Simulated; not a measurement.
**CdPbS2: the effect of functional**

The system is CdPbS2.

```
Pb Cd S
1.0
     4.09158    0.00000    0.00000
     0.00000    4.09158    0.00000
     0.00000    0.00000    5.79443
Pb Cd S
1 1 2
Cartesian
  2.0458 2.0458 2.8972
  0.0000 0.0000 0.0000
  2.0458 2.0458 0.0000
  0.0000 0.0000 2.8972
```

The cell comes from a database or a generator and needn't be the stable form of this composition.

Alike in all runs:

```yaml
Program: an electronic-structure code
Task: projected density of states
Potentials_or_basis: built-in PAW
k_mesh: 4 × 4 × 3
Occupations: fermi-dirac, width 0.05 eV
Spin: no spin polarisation
```

Q: One run gave: pressure -5.8 GPa. Which functional did it use?
A. PBE0
B. r2SCAN0
C. LDA
D. HSE06
E. r2SCAN

A: C.

```tsv
functional	cutoff	pressure (GPa)
LDA	420 eV (not typed: the program's choice for these potentials)	-5.8
PBEsol	420 eV (not typed: the program's choice for these potentials)	-3.9
r2SCAN	500 eV (not typed: the program's choice for these potentials)	-2.0
HSE06	420 eV (not typed: the program's choice for these potentials)	-2.1
PBE0	420 eV (not typed: the program's choice for these potentials)	-2.2
r2SCAN0	500 eV (not typed: the program's choice for these potentials)	-2.8
```

Caveats: all runs use coarse meshes; the PAW data sets come from PBE, with cores solved anew for the run's functional, which leaves a small shift of forces and pressure; the density of states is complete only up to the lowest level of the last band computed; the thresholds are loose for stress (some runs).

Run times: 6 timed runs behind this (inputs of 4 atoms) needed 3.3 to 45 s of wall time each (median 16 s), on 2 threads of Arm Neoverse V2. Launch command: `dft run input.yaml --threads 2 --pin off --max-ram 5632MiB --backend cpu --events-out ev --progress --plain --runs-dir out`. The hosts were shared, and the program was a development build.
